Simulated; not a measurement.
# ZrTi2N3: one candidate of a structure search, part 3 of 4

Where does this trial cell of ZrTi2N3 go when cell and atoms are let free?

DFT PBE, scalar-relativistic, plane waves, PAW. The steps go on from the part before.

## Step 4: Final relaxation

The end of the coarse run is made exact in the group found at a tolerance of 0.06 Å and reduced to its primitive cell. The moments had died out, so spin is switched off.

Input file input.yaml:

```yaml
crystal:
  lattice:
    - [3.0240861182, 0.0, 0.0]
    - [-1.5120430591, 2.6189354016, 0.0]
    - [0.0, 0.0, 15.8252931466]
  atoms:
    - { symbol: Zr, position: [0.3333333333, 0.6666666667, 0.25] }
    - { symbol: Zr, position: [0.6666666667, 0.3333333333, 0.75] }
    - { symbol: Ti, position: [0.3333333333, 0.6666666667, 0.9196564104] }
    - { symbol: Ti, position: [0.3333333333, 0.6666666667, 0.5803435896] }
    - { symbol: Ti, position: [0.6666666667, 0.3333333333, 0.0803435896] }
    - { symbol: Ti, position: [0.6666666667, 0.3333333333, 0.4196564104] }
    - { symbol: "N", position: [0.0, 0.0, 0.8394617967] }
    - { symbol: "N", position: [0.0, 0.0, 0.1605382033] }
    - { symbol: "N", position: [0.0, 0.0, 0.5] }
    - { symbol: "N", position: [0.0, 0.0, 0.0] }
    - { symbol: "N", position: [0.0, 0.0, 0.3394617967] }
    - { symbol: "N", position: [0.0, 0.0, 0.6605382033] }
basis:
  ecutwfc: 420
kpoints:
  mp_grid: { grid: [12, 12, 4] }
hamiltonian:
  xc: pbe
scf:
  occupations: { method: gaussian, width: 0.1 }
output:
  forces: true
  stress: true
  eigenvalues: true
relax:
  adjacent_minimum: "off"
  f_tol: 0.01
  max_steps: 80
  cell: { stress_tol: 0.05 }
```

Run with:

```console
dft run input.yaml --threads 1 --pin off --max-ram 2560MiB --backend cpu --events-out ev --progress --plain --runs-dir out
```

Log:

```text
Warning: RAYON_NUM_THREADS=1 ignored (pool sized by the plan → 1); use --threads N
Engine: dft, x86_64-unknown-linux-gnu
Pseudopotentials: kind: paw
Pseudopotential: Zr, paw, valence charge 12, recommended cutoff 420 eV (normal), Zr.paw
Pseudopotential: Ti, paw, valence charge 12, recommended cutoff 420 eV (normal), Ti.paw
Pseudopotential: N, paw, valence charge 5, recommended cutoff 420 eV (normal), N.paw
Functional definition: PBE
  parameter kappa = 0.804
  parameter beta = 0.06672455060314922
  exchange = pbe_x(kappa = kappa, mu = beta*pi^2/3)
  correlation = pbe_c(beta = beta)
Crystal: 12 atoms, lattice volume = 125.335 Å³
Basis set: ecut = 420 eV, 2417 PW (Γ), exchange–correlation on 48×48×216 points (8 copies of the dense FFT grid, shifted against one another)
Bands: 63, of which v1, the nominal top of the filled ones, is band 51 counted from 1 (50 counted from 0)
Symmetry: 24 space group operations
Space group: P63/mmc (ITA 194), of the structure as read, at distance tolerance 5.0e-5 Å
k-points: 57 of 576
Non-local potential: Zr, projectors of the file, l = 0: 3, l = 1: 2, l = 2: 2, l = 3: 2
Non-local potential: Ti, projectors of the file, l = 0: 3, l = 1: 2, l = 2: 3, l = 3: 1
Non-local potential: N, projectors of the file, l = 0: 2, l = 1: 2, l = 2: 1
PAW form: soft (Blöchl's): semilocal exchange-correlation on the pseudo side does not see the compensation charge
PAW one-centre angular grid: Zr, 590 points (default); XC on 64 Gauss nodes
PAW one-centre angular grid: Ti, 590 points (default); XC on 64 Gauss nodes
PAW one-centre angular grid: N, 110 points (default); XC on 64 Gauss nodes
Initial density: superposition of atomic densities (neutral atoms: chi_scale 0, normalization atom), corrected by the library's trained network
Initial wavefunctions: pseudopotential atomic-orbital guess
Functional: x = pbe(κ = 0.804, μ = 0.2195149727645171), c = pbe(β = 0.06672455060314922)
SCF iter   1: F=—  HF=-20689.324351 eV  |F-HF|=—  |Δ(HF+E_count)|=         —  Δρ=5.33e-3  dr2=6.19e-2  ethr=1.77e-3  ⟨swp⟩=4.5  Hψ=13322  notcnv=0
preconditioner: auto → Kerker (q_TF=auto, 2.636 Å⁻¹)  [metal: Δε(μ)=0.015 eV  Ē_g=8.257 eV  σ=0.100 eV  W_gap=0.08  n_scr=42 (ndim 8)  ℏωp=24.4 eV  f_vac=0.000  D(μ)=4.53/eV (n_scr^D=42)]
SCF iter   2: F=—  HF=-20689.320415 eV  |F-HF|=—  |Δ(HF+E_count)|=   3.94e-3  Δρ=2.75e-3  dr2=2.41e-2  ethr=6.06e-5  ⟨swp⟩=1.1  Hψ=4167  notcnv=0  defer=2
SCF iter   3: F=—  HF=-20689.320240 eV  |F-HF|=—  |Δ(HF+E_count)|=   1.75e-4  Δρ=5.40e-4  dr2=1.86e-3  ethr=2.36e-5  ⟨swp⟩=1.6  Hψ=3403  notcnv=0  defer=2
SCF iter   4: F=—  HF=-20689.320070 eV  |F-HF|=—  |Δ(HF+E_count)|=   1.71e-4  Δρ=2.27e-4  dr2=1.51e-4  ethr=1.83e-6  ⟨swp⟩=2.0  Hψ=3891  notcnv=0  defer=2
SCF iter   5: F=—  HF=-20689.320045 eV  |F-HF|=—  |Δ(HF+E_count)|=   2.43e-5  Δρ=7.04e-5  dr2=1.04e-5  ethr=1.48e-7  ⟨swp⟩=2.2  Hψ=4627  notcnv=0  defer=2
SCF iter   6: F=—  HF=-20689.320024 eV  |F-HF|=—  |Δ(HF+E_count)|=   2.15e-5  Δρ=1.92e-5  dr2=6.50e-7  ethr=1.02e-8  ⟨swp⟩=2.0  Hψ=4534  notcnv=0  defer=2
SCF iter   7: F=-20689.320024 eV  HF=-20689.320024 eV  |F-HF|=2.61e-8  |Δ(HF+E_count)|=   9.53e-8  Δρ=6.43e-6  dr2=4.77e-8  ethr=9.80e-11  ⟨swp⟩=9.6  Hψ=14347  notcnv=0
SCF 1 converged in 7 iterations: F = -20689.320024 eV  dr2 = 4.77e-8
relax step   1: F+E_penalty+E_count = -20689.32002374 eV  Δ(F+E_penalty+E_count) = +0.000e0 eV  max|allowed force component| = 1.414e-2 eV/Å  Δτ_max = 0.0000 Å  P = +0.144 GPa  Ω = 125.335 Å³  (7 SCF iters, dr2 threshold 1.00e-7 eV, accepted)
Crystal: 12 atoms, lattice volume = 125.545 Å³
Basis set: ecut = 420 eV, 2441 PW (Γ), exchange–correlation on 48×48×216 points (8 copies of the dense FFT grid, shifted against one another)
Initial density: handed on by an earlier stage of this run
Initial wavefunctions: those handed on with the density
iter 1 solved again at ethr=5.75e-6 eV; its pass at ethr=3.10e-3 eV (dr2=5.87e-3 eV) is discarded
SCF iter   1: F=—  HF=-20689.310208 eV  |F-HF|=—  |Δ(HF+E_count)|=         —  Δρ=1.57e-3  dr2=5.95e-3  ethr=5.75e-6  ⟨swp⟩=1.8  Hψ=18499  notcnv=0
preconditioner: auto → Kerker (q_TF=auto, 2.635 Å⁻¹)  [metal: Δε(μ)=0.022 eV  Ē_g=8.254 eV  σ=0.100 eV  W_gap=0.12  n_scr=42 (ndim 8)  ℏωp=24.4 eV  f_vac=0.000  D(μ)=4.54/eV (n_scr^D=42)]
SCF iter   2: F=—  HF=-20689.309653 eV  |F-HF|=—  |Δ(HF+E_count)|=   5.55e-4  Δρ=7.53e-4  dr2=1.52e-3  ethr=5.75e-6  ⟨swp⟩=1.1  Hψ=3600  notcnv=0
SCF iter   3: F=—  HF=-20689.309454 eV  |F-HF|=—  |Δ(HF+E_count)|=   1.99e-4  Δρ=1.60e-4  dr2=4.60e-5  ethr=1.49e-6  ⟨swp⟩=1.6  Hψ=3660  notcnv=0
SCF iter   4: F=—  HF=-20689.309436 eV  |F-HF|=—  |Δ(HF+E_count)|=   1.77e-5  Δρ=5.69e-5  dr2=4.55e-6  ethr=4.51e-8  ⟨swp⟩=2.0  Hψ=4618  notcnv=0
iter 5 did not close the SCF: its close was put off for the readings that it lacked (scf_convergence_deferred on its scf_iter line)
SCF iter   5: F=-20689.309436 eV  HF=-20689.309436 eV  |F-HF|=6.69e-8  |Δ(HF+E_count)|=   6.42e-7  Δρ=1.28e-5  dr2=2.10e-7  ethr=4.46e-9  ⟨swp⟩=2.0  Hψ=4931  notcnv=0
SCF iter   6: F=-20689.309436 eV  HF=-20689.309436 eV  |F-HF|=7.93e-9  |Δ(HF+E_count)|=   4.69e-9  Δρ=3.87e-6  dr2=1.36e-8  ethr=2.06e-10  ⟨swp⟩=3.5  Hψ=11845  notcnv=0
SCF 2 converged in 6 iterations: F = -20689.309436 eV  dr2 = 1.36e-8
relax step   2: F+E_penalty+E_count = -20689.30943578 eV  Δ(F+E_penalty+E_count) = +1.059e-2 eV  max|allowed force component| = 6.156e-2 eV/Å  Δτ_max = 0.0008 Å  P = -0.167 GPa  Ω = 125.545 Å³  energy of the carried Pulay correction = -5.707e-4 eV  (6 SCF iters, dr2 threshold 1.20e-6 eV, rejected (line search))
Crystal: 12 atoms, lattice volume = 125.418 Å³
iter 1 solved again at ethr=2.45e-6 eV; its pass at ethr=3.10e-3 eV (dr2=2.50e-3 eV) is discarded
SCF iter   1: F=—  HF=-20689.323168 eV  |F-HF|=—  |Δ(HF+E_count)|=         —  Δρ=1.03e-3  dr2=2.49e-3  ethr=2.45e-6  ⟨swp⟩=2.2  Hψ=17203  notcnv=0
preconditioner: auto → Kerker (q_TF=auto, 2.636 Å⁻¹)  [metal: Δε(μ)=0.024 eV  Ē_g=8.269 eV  σ=0.100 eV  W_gap=0.13  n_scr=42 (ndim 8)  ℏωp=24.4 eV  f_vac=0.000  D(μ)=4.50/eV (n_scr^D=42)]
SCF iter   2: F=—  HF=-20689.322930 eV  |F-HF|=—  |Δ(HF+E_count)|=   2.37e-4  Δρ=4.93e-4  dr2=6.13e-4  ethr=2.44e-6  ⟨swp⟩=1.1  Hψ=3601  notcnv=0
SCF iter   3: F=—  HF=-20689.322843 eV  |F-HF|=—  |Δ(HF+E_count)|=   8.72e-5  Δρ=1.20e-4  dr2=2.49e-5  ethr=6.01e-7  ⟨swp⟩=1.4  Hψ=3643  notcnv=0
SCF iter   4: F=—  HF=-20689.322827 eV  |F-HF|=—  |Δ(HF+E_count)|=   1.66e-5  Δρ=4.21e-5  dr2=2.63e-6  ethr=2.45e-8  ⟨swp⟩=2.0  Hψ=4721  notcnv=0
SCF iter   5: F=—  HF=-20689.322821 eV  |F-HF|=—  |Δ(HF+E_count)|=   5.30e-6  Δρ=8.97e-6  dr2=1.60e-7  ethr=2.58e-9  ⟨swp⟩=2.0  Hψ=5003  notcnv=0
SCF iter   6: F=—  HF=-20689.322821 eV  |F-HF|=—  |Δ(HF+E_count)|=   3.19e-9  Δρ=2.40e-6  dr2=5.53e-9  ethr=1.57e-10  ⟨swp⟩=2.4  Hψ=5155  notcnv=0
SCF iter   7: F=—  HF=-20689.322821 eV  |F-HF|=—  |Δ(HF+E_count)|=  4.73e-10  Δρ=5.52e-7  dr2=7.10e-10  ethr=5.42e-12  ⟨swp⟩=2.0  Hψ=5166  notcnv=0
SCF iter   8: F=—  HF=-20689.322821 eV  |F-HF|=—  |Δ(HF+E_count)|=  3.27e-11  Δρ=1.63e-7  dr2=1.47e-10  ethr=1.00e-12  ⟨swp⟩=4.8  Hψ=11745  notcnv=0
SCF iter   9: F=-20689.322821 eV  HF=-20689.322821 eV  |F-HF|=7.28e-12  |Δ(HF+E_count)|=  1.82e-11  Δρ=6.93e-8  dr2=1.12e-11  ethr=1.00e-12  ⟨swp⟩=3.5  Hψ=9201  notcnv=0
SCF 3 converged in 9 iterations: F = -20689.322821 eV  dr2 = 1.12e-11
relax step   3: F+E_penalty+E_count = -20689.32282137 eV  Δ(F+E_penalty+E_count) = -2.798e-3 eV  max|allowed force component| = 7.252e-3 eV/Å  Δτ_max = 0.0002 Å  P = +0.010 GPa  Ω = 125.418 Å³  energy of the carried Pulay correction = -2.267e-4 eV  (9 SCF iters, accepted)
Initial wavefunctions: pseudopotential atomic-orbital guess (no wavefunctions were taken with the density)
iter 1 solved again at ethr=2.91e-8 eV; its pass at ethr=3.10e-3 eV (dr2=2.97e-5 eV) is discarded
SCF iter   1: F=—  HF=-20689.323086 eV  |F-HF|=—  |Δ(HF+E_count)|=         —  Δρ=5.70e-5  dr2=1.19e-7  ethr=2.91e-8  ⟨swp⟩=3.9  Hψ=23628  notcnv=0
preconditioner: auto → Kerker (q_TF=auto, 2.636 Å⁻¹)  [metal: Δε(μ)=0.023 eV  Ē_g=8.264 eV  σ=0.100 eV  W_gap=0.13  n_scr=42 (ndim 8)  ℏωp=24.4 eV  f_vac=0.000  D(μ)=4.52/eV (n_scr^D=42)]
SCF iter   2: F=—  HF=-20689.323077 eV  |F-HF|=—  |Δ(HF+E_count)|=   8.43e-6  Δρ=2.91e-5  dr2=3.13e-8  ethr=1.17e-10  ⟨swp⟩=2.2  Hψ=6485  notcnv=0
SCF iter   3: F=—  HF=-20689.323080 eV  |F-HF|=—  |Δ(HF+E_count)|=   2.88e-6  Δρ=8.97e-7  dr2=2.51e-10  ethr=3.07e-11  ⟨swp⟩=2.0  Hψ=5004  notcnv=0
iter 4 did not close the SCF: its close was put off for the readings that it lacked (scf_convergence_deferred on its scf_iter line)
SCF iter   4: F=-20689.323080 eV  HF=-20689.323080 eV  |F-HF|=1.42e-10  |Δ(HF+E_count)|=  7.46e-10  Δρ=3.36e-7  dr2=2.86e-11  ethr=1.00e-12  ⟨swp⟩=1.2  Hψ=3625  notcnv=0
iter 5 did not close the SCF: its close was put off for the readings that it lacked (scf_convergence_deferred on its scf_iter line)
SCF iter   5: F=-20689.323080 eV  HF=-20689.323080 eV  |F-HF|=7.28e-12  |Δ(HF+E_count)|=  1.49e-10  Δρ=6.55e-8  dr2=3.66e-12  ethr=1.00e-12  ⟨swp⟩=1.0  Hψ=3591  notcnv=0
iter 6 did not close the SCF: its close was put off for the readings that it lacked (scf_convergence_deferred on its scf_iter line)
SCF iter   6: F=-20689.323080 eV  HF=-20689.323080 eV  |F-HF|=7.28e-12  |Δ(HF+E_count)|=    0.00e0  Δρ=2.00e-8  dr2=4.30e-13  ethr=1.00e-12  ⟨swp⟩=1.0  Hψ=3591  notcnv=0
iter 7 did not close the SCF: its close was put off for the readings that it lacked (scf_convergence_deferred on its scf_iter line)
SCF iter   7: F=-20689.323080 eV  HF=-20689.323080 eV  |F-HF|=0.00e0  |Δ(HF+E_count)|=    0.00e0  Δρ=9.53e-9  dr2=8.66e-14  ethr=1.00e-12  ⟨swp⟩=1.0  Hψ=3591  notcnv=0
SCF iter   8: F=-20689.323080 eV  HF=-20689.323080 eV  |F-HF|=0.00e0  |Δ(HF+E_count)|=    0.00e0  Δρ=3.75e-9  dr2=1.03e-14  ethr=1.00e-12  ⟨swp⟩=2.4  Hψ=7990  notcnv=0
SCF 4 converged in 8 iterations: F = -20689.323080 eV  dr2 = 1.03e-14
relax step   4: F+E_penalty+E_count = -20689.32307998 eV  Δ(F+E_penalty+E_count) = -2.586e-4 eV  max|allowed force component| = 7.228e-3 eV/Å  Δτ_max = 0.0000 Å  P = +0.014 GPa  Ω = 125.418 Å³  stress off target by 2.02e-2 GPa  SCF on the basis re-selected at this cell (its energy is not comparable with the rows above)  (8 SCF iters)
basis re-selected at this cell: Δ(F+E_penalty+E_count) = -2.586e-4 eV, ΔP = +0.004 GPa vs the last step (what re-selecting the basis moved, of the pressure what is left beyond the Pulay correction that the steps carried, after the strain that the cell walked since its last selection, with what the two solves' SCF thresholds leave and, on support functions, any second-order correction that the steps lacked; it is no measure of the basis error at this ecutwfc). This SCF's stress stands 2.02e-2 GPa from its target on what of the cell is left free (relax.cell.stress_tol is 5.00e-2 GPa) and its largest allowed force component is 7.23e-3 eV/Å (relax.f_tol is 1.00e-2 eV/Å): within both
SCF converged after 8 iterations
Free energy (F): -20689.323080 eV
Harris-Foulkes:  -20689.323080 eV  (|F-HF|=0.00e0)
Internal energy: -20689.300500 eV  (E = F + TS)
E sigma→0 (E₀):  -20689.311790 eV
Entropy (-TS):   -0.022580 eV (-1.882 meV/atom)
Fermi energy:    16.797235 eV
--- Per-component energies (eV) ---
  E_band       = -430.724069
  E_kinetic    = 2559.643211
  E_local      = -4528.114853  (includes V_loc(G=0)·N_el)
  E_nonlocal   = 451.373832
  E_hartree    = 1691.425282
  E_xc         = -1087.292122
  E_vxc        = -1346.667621  (∫ρ·V_xc dr)
  E_paw        = -10856.010660  (= ΣΔE_a)
  E_vpaw       = -949.810163  (= ΣTr[D̂ρ^β])
  E_aug_tail   = 0.000961  (compensation charges beyond the density's cutoff)
  E_ewald      = -8920.326152
  E_smearing   = -0.022580  (= −TS)
  E_closure    = 0.000000  (closes the sum)
  Σ components = -20689.323080   (vs F -20689.323080, Δ=0.00e0)
--- Forces (eV/Å), atoms counted from 1 ---
  atom   1  Zr     0.00000000     0.00000000     0.00000000
  atom   2  Zr    -0.00000000    -0.00000000    -0.00000000
  atom   3  Ti    -0.00000000     0.00000000     0.00596244
  atom   4  Ti     0.00000000     0.00000000    -0.00596244
  atom   5  Ti    -0.00000000    -0.00000000    -0.00596244
  atom   6  Ti    -0.00000000    -0.00000000     0.00596244
  atom   7  N     -0.00000000     0.00000000    -0.00722844
  atom   8  N     -0.00000000    -0.00000000     0.00722844
  atom   9  N      0.00000000    -0.00000000     0.00000000
  atom  10  N      0.00000000    -0.00000000     0.00000000
  atom  11  N     -0.00000000    -0.00000000    -0.00722844
  atom  12  N     -0.00000000     0.00000000     0.00722844
  max |Σ_I F_I| component: 4.86e-17 eV/Å
--- Stress (GPa, compression-positive) ---
        0.020218       0.000000      -0.000000
       -0.000000       0.020218       0.000000
       -0.000000       0.000000       0.001239
  P = ⅓ Tr σ = 0.0139 GPa (0.139 kbar)
--- Band table (eV; the first three rows and the last of 57) ---
  k-point 0: bands = ["-40.7971", "-40.7971", "-40.7625", "-40.7624", "-32.2006", "-32.2006", "-17.2669", "-17.2601", "-17.0164", "-17.0089", "-16.8408", "-16.8408", "-16.8408", "-16.8408", "-16.8207", "-16.8207", "-16.8206", "-16.8206", "-10.6047", "-10.6028", "-9.6623", "-9.6623", "-9.6623", "-9.6623", "0.3290", "0.8085", "0.9325", "2.0434", "2.2232", "2.9466", "9.1695", "10.3968", "10.4579", "12.6525", "12.6525", "12.7742", "12.7742", "12.8395", "12.8395", "13.0543", "13.1578", "13.2926", "13.2926", "13.4090", "13.4090", "13.8544", "13.8544", "15.7841", "16.0761", "17.0201", "17.0201", "17.5382", "17.5382", "17.5884", "17.9054", "17.9054", "17.9469", "18.0051", "18.0051", "18.0209", "18.0209", "18.3876", "18.5446"]
  k-point 1: bands = ["-40.7971", "-40.7971", "-40.7625", "-40.7624", "-32.2006", "-32.2006", "-17.2659", "-17.2611", "-17.0152", "-17.0100", "-16.8408", "-16.8408", "-16.8408", "-16.8408", "-16.8207", "-16.8207", "-16.8207", "-16.8207", "-10.6045", "-10.6031", "-9.6623", "-9.6623", "-9.6623", "-9.6623", "0.3643", "0.6350", "1.1538", "1.7870", "2.4574", "2.8849", "9.2594", "9.9162", "11.0225", "12.3770", "12.6608", "12.6608", "12.7303", "12.7303", "12.9093", "12.9093", "13.1730", "13.1730", "13.5358", "13.5358", "13.8103", "13.8103", "13.8459", "15.2661", "16.5192", "17.0903", "17.0903", "17.3807", "17.4836", "17.4836", "17.7826", "17.7826", "17.8615", "17.8615", "18.0843", "18.3123", "18.3123", "18.3546", "18.5477"]
  k-point 2: bands = ["-40.7971", "-40.7971", "-40.7625", "-40.7625", "-32.2006", "-32.2006", "-17.2635", "-17.2635", "-17.0126", "-17.0126", "-16.8408", "-16.8408", "-16.8408", "-16.8408", "-16.8207", "-16.8207", "-16.8207", "-16.8207", "-10.6038", "-10.6038", "-9.6623", "-9.6623", "-9.6623", "-9.6623", "0.4684", "0.4684", "1.4609", "1.4609", "2.7115", "2.7115", "9.5171", "9.5171", "11.6779", "11.6779", "12.6864", "12.6864", "12.6864", "12.6864", "13.0290", "13.0290", "13.0290", "13.0290", "13.6931", "13.6931", "13.6931", "13.6931", "14.5737", "14.5737", "16.9948", "16.9948", "17.2770", "17.2770", "17.2770", "17.2770", "17.7810", "17.7810", "17.7810", "17.7810", "18.2520", "18.2520", "18.5380", "18.5380", "18.5380"]
  k-point 56: bands = ["-40.7178", "-40.7178", "-40.7178", "-40.7178", "-31.9724", "-31.9724", "-17.1916", "-17.1916", "-17.1323", "-17.1323", "-17.1309", "-17.1309", "-17.0996", "-17.0996", "-16.9909", "-16.9909", "-16.9895", "-16.9895", "-10.7762", "-10.7762", "-10.5765", "-10.5765", "-10.1648", "-10.1648", "1.9526", "1.9526", "2.2641", "2.2641", "2.6376", "2.6376", "10.3062", "10.3062", "10.8129", "10.8129", "11.0332", "11.0332", "11.1441", "11.1441", "11.7277", "11.7277", "12.1626", "12.1626", "12.2442", "12.2442", "12.6195", "12.6195", "13.8572", "13.8572", "16.9822", "16.9822", "16.9944", "16.9944", "17.3181", "17.3181", "18.4335", "18.4335", "18.7369", "18.7369", "19.4621", "19.4621", "19.7508", "19.7508", "20.2800"]
--- Relaxed structure (3 steps of the walk, 2 accepted, 1 SCFs on fresh bases) ---
  F+E_penalty+E_count = -20689.32307998 eV   max|allowed force component| = 7.228e-3 eV/Å   (the final SCF, on the basis selected at the relaxed cell)
  cell:  # Å, volume = 125.4179 Å³
    - [3.029772830845964, 0.0, -7.75865569534844e-35]
    - [-1.514886415422982, 2.623860239208497, 3.87932784767422e-35]
    - [-4.0601687916e-34, 0.0, 15.77643537739516]
  atoms:
    - { symbol: Zr, position: [0.33333333333333326, 0.6666666666666665, 0.24999999999999997] }
    - { symbol: Zr, position: [0.6666666666666666, 0.33333333333333326, 0.7499999999999999] }
    - { symbol: Ti, position: [0.33333333333333326, 0.6666666666666665, 0.9196683629383623] }
    - { symbol: Ti, position: [0.33333333333333326, 0.6666666666666665, 0.5803316370616375] }
    - { symbol: Ti, position: [0.6666666666666666, 0.33333333333333326, 0.08033163706163754] }
    - { symbol: Ti, position: [0.6666666666666666, 0.33333333333333326, 0.4196683629383624] }
    - { symbol: N, position: [5.051638350352544e-35, 5.087700547684894e-35, 0.839467706254456] }
    - { symbol: N, position: [-1.8014608059253286e-35, -4.372741374108097e-35, 0.160532293745544] }
    - { symbol: N, position: [-1.6909939737871455e-35, -6.192057128299056e-36, 0.49999999999999994] }
    - { symbol: N, position: [-6.735830470979601e-36, -6.575070971286625e-36, 1.427306593999325e-22] }
    - { symbol: N, position: [-3.560475850468516e-35, -3.6450150724317123e-35, 0.33946770625445594] }
    - { symbol: N, position: [8.824847281873014e-36, 5.240906084879924e-35, 0.6605322937455439] }
```

It took 2 min on 1 thread of Intel Xeon Platinum 8375C at 2.90GHz (Ice Lake), shared host; peak memory 0.71 GiB.

Step by step:

| step | E - E(step 1) (eV/cell) | largest force component (eV/Å) | pressure (GPa) | volume (Å³) |
| --- | --- | --- | --- | --- |
| 1 | 0.0000 | 0.0141 | 0.14 | 125.33 |
| 2 | 0.0106 | 0.0616 | -0.17 | 125.54 |
| 3 | -0.0028 | 0.0073 | 0.01 | 125.42 |
| 4 | -0.0031 | 0.0072 | 0.01 | 125.42 |

Step 1 is the start. Step 4 repeats the geometry before it on a plane-wave basis chosen anew for that cell, so its energy need not be comparable with the rows above. Step 2 was tried and not accepted.

|  | before | after | change |
| --- | --- | --- | --- |
| a (Å) | 3.024 | 3.030 | +0.2 % |
| b (Å) | 3.024 | 3.030 | +0.2 % |
| c (Å) | 15.825 | 15.776 | -0.3 % |
| volume (Å³/atom) | 10.44 | 10.45 | +0.1 % |
| shortest distance (Å) | 2.158 | 2.159 | 0.0 % |
| space group (0.01 Å) | P6_3/mmc | P6_3/mmc | same |

The run keeps the 24 symmetry operations of the start, so it could not have lowered the symmetry.

(Continued in part 4 of 4.)
